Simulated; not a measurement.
# CH₇AlSSi: a spread of methods and bases, part 2 of 2

Gaussian basis; the settings change from run to run. Earlier steps stand in the parts before.

### 7 B2GP-PLYP/cc-pVTZ

Options: unrestricted orbitals.

in.yaml reads:

```yaml
crystal:
  periodic: [false, false, false]
  atoms:
    - {symbol: C, position_ang: [-0.415951, 1.486999, -1.055222]}
    - {symbol: Al, position_ang: [-0.302271, -0.274400, -0.226905]}
    - {symbol: Si, position_ang: [1.195813, -0.844063, 1.627738]}
    - {symbol: S, position_ang: [-1.564440, -1.921222, -0.931029]}
    - {symbol: H, position_ang: [0.564535, 1.801659, -1.426790]}
    - {symbol: H, position_ang: [-0.726959, 2.235442, -0.318997]}
    - {symbol: H, position_ang: [-1.120864, 1.521301, -1.888961]}
    - {symbol: H, position_ang: [1.057857, -2.263690, 2.057263]}
    - {symbol: H, position_ang: [0.927241, 0.016509, 2.817130]}
    - {symbol: H, position_ang: [2.622598, -0.622278, 1.250400]}
    - {symbol: H, position_ang: [-2.172059, -1.193157, -1.884026]}
basis:
  gaussian: {orbitals: cc-pVTZ}
magnetization: {spin_polarized: true, initial_magnetization: 0}
hamiltonian: {xc: {name: B2GP-PLYP}}
output: {forces: true}
```

Launch:

```bash
dft run in.yaml --threads 4 --pin off --events-out ev --progress --plain --max-ram 10444MiB
```

Log (excerpt; [...] marks lines left out):

```text
Functional definition: B2GP-PLYP
  name "B2GP-PLYP"
  cite "Karton, Tarnopolsky, Lamère, Schatz & Martin, J. Phys. Chem. A 112, 12868 (2008) doi:10.1021/jp801805p"
  cite "Becke, Phys. Rev. A 38, 3098 (1988) doi:10.1103/PhysRevA.38.3098"
  cite "Lee, Yang & Parr, Phys. Rev. B 37, 785 (1988) doi:10.1103/PhysRevB.37.785"
[...]
1308 factors; integrals over basis functions are off by at most 9.9e-4 eV
[...]
mean field -26442.74473963 eV, -971.7529456453 hartree, gradient 6.2e-6 eV, S^2 0.000000; 0 other end points of the search recorded, 0 dependent functions left out
16 core orbitals not correlated: weight in the atoms' cores, before any rotation towards them, 1.000 or more for the frozen orbitals, at most 0.000 for the correlated occupied ones
reference -26442.74488372 eV, -971.7529509406 hartree; 12, 12 occupied and 202, 202 virtual orbitals, 1308 factors
[...]
Atom 1 at    -0.302271    -0.274400    -0.226905 Å, force     0.046002    -0.003151     0.051937 eV/Å
Atom 2 at     1.195813    -0.844063     1.627738 Å, force     0.130239    -0.031484     0.154281 eV/Å
Atom 3 at    -1.564440    -1.921222    -0.931029 Å, force    -0.123363    -0.018354    -0.126509 eV/Å
Atom 4 at     0.564535     1.801659    -1.426790 Å, force    -0.136194    -0.025964     0.041939 eV/Å
Atom 5 at    -0.726959     2.235442    -0.318997 Å, force     0.040663    -0.084936    -0.109157 eV/Å
Atom 6 at    -1.120864     1.521301    -1.888961 Å, force     0.100738     0.014021     0.111826 eV/Å
Atom 7 at     1.057857    -2.263690     2.057263 Å, force     0.014262     0.127791    -0.036807 eV/Å
Atom 8 at     0.927241     0.016509     2.817130 Å, force     0.026916    -0.079744    -0.100365 eV/Å
Atom 9 at     2.622598    -0.622278     1.250400 Å, force    -0.122185    -0.023319     0.038475 eV/Å
Atom 10 at    -2.172059    -1.193157    -1.884026 Å, force     0.033227    -0.074616     0.065957 eV/Å
Dipole moment:    -0.035137     0.351270    -0.179855 e Å
```

It took 24 s on 4 threads of Arm Neoverse V1, shared host; peak memory 1.1 GiB.

Largest force 0.220 eV/Å, dipole 1.90 D, ⟨S²⟩ 0.000.

### 8 B97/pcseg-2

Set apart from the defaults: atoms shaken by 0.08 Å, high accuracy.

in.yaml reads:

```yaml
crystal:
  periodic: [false, false, false]
  atoms:
    - {symbol: C, position_ang: [-0.425173, 1.372799, -1.006802]}
    - {symbol: Al, position_ang: [-0.265650, -0.387729, -0.236808]}
    - {symbol: Si, position_ang: [1.231633, -0.765226, 1.647794]}
    - {symbol: S, position_ang: [-1.505351, -1.915987, -0.774273]}
    - {symbol: H, position_ang: [0.470220, 1.713991, -1.431681]}
    - {symbol: H, position_ang: [-0.692630, 2.340205, -0.354323]}
    - {symbol: H, position_ang: [-0.883044, 1.396814, -1.912013]}
    - {symbol: H, position_ang: [0.989174, -2.289290, 2.179442]}
    - {symbol: H, position_ang: [0.959371, 0.050524, 2.989319]}
    - {symbol: H, position_ang: [2.602910, -0.767272, 1.285199]}
    - {symbol: H, position_ang: [-2.142741, -1.246935, -1.863210]}
basis:
  gaussian: {orbitals: pcseg-2}
hamiltonian: {xc: {name: B97}}
accuracy: high
output: {forces: true}
```

Launched as before.

Log (excerpt; [...] marks lines left out):

```text
Functional definition: B97
  name "B97"
  cite "Becke, J. Chem. Phys. 107, 8554 (1997) doi:10.1063/1.475007"
[...]
      + integral(e_c_pw_opposite_spin*poly(b97_u_opposite, cos0, cos1, cos2))
4225 factors; integrals over basis functions are off by at most 3.0e-8 eV
[...]
mean field -26459.25455338 eV, -972.3596701100 hartree, gradient 3.0e-8 eV, S^2 0.000000; 0 other end points of the search recorded, 0 dependent functions left out
[...]
reference -26459.25455662 eV, -972.3596702288 hartree; 28, 28 occupied and 202, 202 virtual orbitals, 4225 factors
Total energy: -26459.25455662 eV, -972.3596702288 hartree
Atom 0 at    -0.425173     1.372799    -1.006802 Å, force     0.298992     2.115422     3.260070 eV/Å
Atom 1 at    -0.265650    -0.387729    -0.236808 Å, force     1.355391     2.359833     1.124275 eV/Å
Atom 2 at     1.231633    -0.765226     1.647794 Å, force    -1.807016    -1.641315     2.356032 eV/Å
Atom 3 at    -1.505351    -1.915987    -0.774273 Å, force    -2.352342    -1.478012    -2.066072 eV/Å
Atom 4 at     0.470220     1.713991    -1.431681 Å, force     2.485626     0.320847    -0.037276 eV/Å
Atom 5 at    -0.692630     2.340205    -0.354323 Å, force     0.066425    -2.307282    -1.199074 eV/Å
Atom 6 at    -0.883044     1.396814    -1.912013 Å, force    -2.800304     0.027550    -2.511653 eV/Å
Atom 7 at     0.989174    -2.289290     2.179442 Å, force     0.242028     1.560114    -0.618388 eV/Å
Atom 8 at     0.959371     0.050524     2.989319 Å, force     0.346664    -0.478411    -1.368307 eV/Å
Atom 9 at     2.602910    -0.767272     1.285199 Å, force     1.423189     0.255871    -0.243612 eV/Å
Atom 10 at    -2.142741    -1.246935    -1.863210 Å, force     0.741347    -0.734616     1.304007 eV/Å
Dipole moment:    -0.048249     0.338122    -0.418099 e Å
```

Run time: 43 s. Hardware: 4 threads of Arm Neoverse V1, shared host; peak memory 1.7 GiB.

Largest force 3.898 eV/Å, dipole 2.59 D.

### 9 PBE0/6-31++G**

Options: unrestricted orbitals, D3(BJ) with three-body dispersion, the search for lower states set to light.

in.yaml reads:

```yaml
crystal:
  periodic: [false, false, false]
  atoms:
    - {symbol: C, position_ang: [-0.415951, 1.486999, -1.055222]}
    - {symbol: Al, position_ang: [-0.302271, -0.274400, -0.226905]}
    - {symbol: Si, position_ang: [1.195813, -0.844063, 1.627738]}
    - {symbol: S, position_ang: [-1.564440, -1.921222, -0.931029]}
    - {symbol: H, position_ang: [0.564535, 1.801659, -1.426790]}
    - {symbol: H, position_ang: [-0.726959, 2.235442, -0.318997]}
    - {symbol: H, position_ang: [-1.120864, 1.521301, -1.888961]}
    - {symbol: H, position_ang: [1.057857, -2.263690, 2.057263]}
    - {symbol: H, position_ang: [0.927241, 0.016509, 2.817130]}
    - {symbol: H, position_ang: [2.622598, -0.622278, 1.250400]}
    - {symbol: H, position_ang: [-2.172059, -1.193157, -1.884026]}
basis:
  gaussian: {orbitals: "6-31++G**"}
magnetization: {spin_polarized: true, initial_magnetization: 0}
hamiltonian: {xc: {name: PBE0}, dispersion: d3bjatm}
scf: {lower_state_search: light}
output: {forces: true}
```

The command is unchanged.

Log (excerpt; [...] marks lines left out):

```text
Functional definition: PBE0
  name "PBE0"
  cite "Adamo & Barone, J. Chem. Phys. 110, 6158 (1999) doi:10.1063/1.478522"
  cite "Perdew, Burke & Ernzerhof, Phys. Rev. Lett. 77, 3865 (1996) doi:10.1103/PhysRevLett.77.3865"
  parent pbe
[...]
1134 factors; integrals over basis functions are off by at most 1.5e-3 eV
[...]
mean field -26449.68901964 eV, -972.0081432287 hartree, gradient 6.1e-5 eV, S^2 0.000000; 0 other end points of the search recorded, 0 dependent functions left out
[...]
reference -26449.68909376 eV, -972.0081459525 hartree; 28, 28 occupied and 102, 102 virtual orbitals, 1134 factors
Total energy: -26449.90694634 eV, -972.0161518873 hartree
Atom 0 at    -0.415951     1.486999    -1.055222 Å, force    -0.017683     0.025080    -0.025873 eV/Å
Atom 1 at    -0.302271    -0.274400    -0.226905 Å, force     0.114430    -0.064120     0.147848 eV/Å
Atom 2 at     1.195813    -0.844063     1.627738 Å, force    -0.024048     0.006632    -0.028041 eV/Å
Atom 3 at    -1.564440    -1.921222    -0.931029 Å, force    -0.031483    -0.054604    -0.011301 eV/Å
Atom 4 at     0.564535     1.801659    -1.426790 Å, force     0.063032     0.019289    -0.028994 eV/Å
Atom 5 at    -0.726959     2.235442    -0.318997 Å, force    -0.024873     0.049964     0.045740 eV/Å
Atom 6 at    -1.120864     1.521301    -1.888961 Å, force    -0.052483     0.017648    -0.068916 eV/Å
Atom 7 at     1.057857    -2.263690     2.057263 Å, force    -0.002647    -0.027012     0.007967 eV/Å
Atom 8 at     0.927241     0.016509     2.817130 Å, force    -0.003106     0.018298     0.026356 eV/Å
Atom 9 at     2.622598    -0.622278     1.250400 Å, force     0.032255     0.005104    -0.005151 eV/Å
Atom 10 at    -2.172059    -1.193157    -1.884026 Å, force    -0.053394     0.003721    -0.059634 eV/Å
Dipole moment:    -0.015088     0.421289    -0.185711 e Å
```

Run time: 3.9 s. Hardware: 4 threads of Arm Neoverse V1, shared host; peak memory 0.39 GiB.

Largest force 0.198 eV/Å, dipole 2.21 D, ⟨S²⟩ 0.000.

### 10 wB97X-V/cc-pVDZ

Set apart from the defaults: atoms shaken by 0.03 Å, density fitting with def2-universal-jkfit.

in.yaml reads:

```yaml
crystal:
  periodic: [false, false, false]
  atoms:
    - {symbol: C, position_ang: [-0.350796, 1.501097, -1.011199]}
    - {symbol: Al, position_ang: [-0.289305, -0.279302, -0.270662]}
    - {symbol: Si, position_ang: [1.185144, -0.824269, 1.610337]}
    - {symbol: S, position_ang: [-1.534941, -1.961338, -0.945649]}
    - {symbol: H, position_ang: [0.548041, 1.814288, -1.407407]}
    - {symbol: H, position_ang: [-0.690536, 2.145865, -0.332672]}
    - {symbol: H, position_ang: [-1.155431, 1.523397, -1.896403]}
    - {symbol: H, position_ang: [1.083432, -2.288920, 2.075493]}
    - {symbol: H, position_ang: [0.874469, -0.047146, 2.831820]}
    - {symbol: H, position_ang: [2.580905, -0.605142, 1.201145]}
    - {symbol: H, position_ang: [-2.149479, -1.141017, -1.852909]}
basis:
  gaussian: {orbitals: cc-pVDZ, fitting: {mean_field: def2-universal-jkfit}}
hamiltonian: {xc: {name: wB97X-V}}
output: {forces: true}
```

Same command.

Log (excerpt; [...] marks lines left out):

```text
Functional definition: wB97X-V
  name "wB97X-V"
  cite "Mardirossian & Head-Gordon, Phys. Chem. Chem. Phys. 16, 9904 (2014) doi:10.1039/C3CP54374A"
  cite "Becke, J. Chem. Phys. 107, 8554 (1997) doi:10.1063/1.475007"
  cite "Vydrov & Van Voorhis, J. Chem. Phys. 133, 244103 (2010) doi:10.1063/1.3521275"
[...]
      + integral(e_c_pw_opposite_spin*poly(b97_u_opposite, cos0, cos1)) + vv10(b, c)
585 factors; integrals over basis functions are off by at most 3.6e-1 eV
585 factors; integrals over basis functions are off by at most 3.8e-7 eV
[...]
mean field -26457.45835415 eV, -972.2936610056 hartree, gradient 1.0e-5 eV, S^2 0.000000; 0 other end points of the search recorded, 0 dependent functions left out
[...]
reference -26457.45835200 eV, -972.2936609265 hartree; 28, 28 occupied and 75, 75 virtual orbitals, 585 factors
Total energy: -26457.45835200 eV, -972.2936609265 hartree
[...]
Atom 1 at    -0.289305    -0.279302    -0.270662 Å, force     0.263656    -0.533151     0.574190 eV/Å
Atom 2 at     1.185144    -0.824269     1.610337 Å, force    -0.540641    -1.114516     0.102011 eV/Å
Atom 3 at    -1.534941    -1.961338    -0.945649 Å, force    -0.208375     0.462847    -0.366425 eV/Å
Atom 4 at     0.548041     1.814288    -1.407407 Å, force     2.582030     0.943520    -1.063233 eV/Å
Atom 5 at    -0.690536     2.145865    -0.332672 Å, force    -1.504167     3.299108     3.412665 eV/Å
Atom 6 at    -1.155431     1.523397    -1.896403 Å, force     1.610198    -0.002395     1.608561 eV/Å
Atom 7 at     1.083432    -2.288920     2.075493 Å, force     0.027538     0.540287    -0.314288 eV/Å
Atom 8 at     0.874469    -0.047146     2.831820 Å, force     0.024036     0.379657     0.244073 eV/Å
Atom 9 at     2.580905    -0.605142     1.201145 Å, force     0.598529     0.175850    -0.020864 eV/Å
Atom 10 at    -2.149479    -1.141017    -1.852909 Å, force     0.044494    -0.373679     0.135799 eV/Å
Dipole moment:    -0.070919     0.440598    -0.253715 e Å
```

Run time: 4.5 s. Hardware: 4 threads of Arm Neoverse V1, shared host; peak memory 0.3 GiB.

Largest force 6.424 eV/Å, dipole 2.47 D.

### 11 All runs side by side

```csv
level,charge,multiplicity,geometry,functions,energy (eV),time
r2SCAN50/cc-pVTZ-DK,0,1,relaxed,230,-26518.621,5.5 s
wB97X-V/cc-pVDZ,0,1,scaled,103,-26449.684,6 s
PBE/pcseg-2,0,1,relaxed,230,-26449.936,2 s
PBE0/x2c-TZVPPall,0,1,relaxed,255,-26510.599,3.1 s
MP2/6-31G,0,1,"shaken, point charge",62,-26401.681,0.35 s
B2GP-PLYP/cc-pVTZ,0,1,relaxed,230,-26449.137,24 s
B97/pcseg-2,0,1,shaken,230,-26459.255,43 s
PBE0/6-31++G**,0,1,relaxed,130,-26449.907,3.9 s
wB97X-V/cc-pVDZ,0,1,shaken,103,-26457.458,4.5 s
```

### 12 What came out

This closing draws on all 2 parts.

| quantity | value |
| --- | --- |
| runs | 9 |
| quickest | MP2/6-31G, 0.35 s |
| slowest | B97/pcseg-2, 43 s |
| spread of total energies, same state and geometry | 69.5 eV |
| dipole, same state and geometry | 1.90 to 2.21 D |

In words: Run time spans a factor of 122, from MP2/6-31G to B97/pcseg-2. The jobs differ in tasks and options as well as level. Total energies at one charge and spin differ by 69 eV between levels, so only differences within one level mean anything. Some of these runs are scalar-relativistic and others not, which shifts the totals of all-electron atoms past neon by several eV an atom and more; core potentials, where a basis has them, take the core out of the total altogether. At the PBE0-D4/def2-TZVP geometry and in the same state, the sound runs without point charges leave forces up to 0.33 eV/Å (r2SCAN50/cc-pVTZ-DK), against 6.4 eV/Å where the atoms were moved. At that geometry and state the dipole changes by 16 % between the lowest and highest value.
